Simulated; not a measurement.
# Cd2S: equation of state with PBEsol

The system is Cd2S.

```xyz
3
Lattice="3.9627 0.0000 0.0000 -1.9813 3.4318 0.0000 0.0000 0.0000 5.8092" Properties=species:S:1:pos:R:3 pbc="T T T"
Cd    0.0000    2.2878    5.4183
Cd    1.9813    1.1439    3.3620
S     0.0000    2.2878    2.1245
```

The cell comes from a database or a generator and needn't be the stable form of this composition.

```json
{"Program": "unnamed code", "Task": "equation of state", "Functional": "PBEsol", "Potentials or basis": "all-electron LAPW, scalar-relativistic", "Basis error allowed": "0.002 eV/atom", "k mesh": "8 × 8 × 5", "Occupations": "fermi-dirac, width 0.05 eV", "Spin": "no spin polarisation"}
```

* Equilibrium volume: 24.59 Å³/atom (rough: see the caveat)
* Bulk modulus at fixed shape and positions: 52 GPa (rough)

Energy against volume, from the lowest point:
```
volume (Å³/atom)  energy (meV/atom)
          24.753               0.00
          25.280               2.76
          25.806               8.61
          26.333              17.20
          26.860              28.21
          27.386              41.34
          27.913              56.35
```

All runs of the series together: 98 s on 2 threads of Intel(R) Xeon(R) Platinum 8375C CPU @ 2.90GHz (Ice Lake) (shared host).

Caveat: the minimum lies near or beyond the end of the volumes run; the cell was scaled at fixed shape and fractional positions, which overstates the stiffness of a crystal with free parameters, most of all of layers and chains.
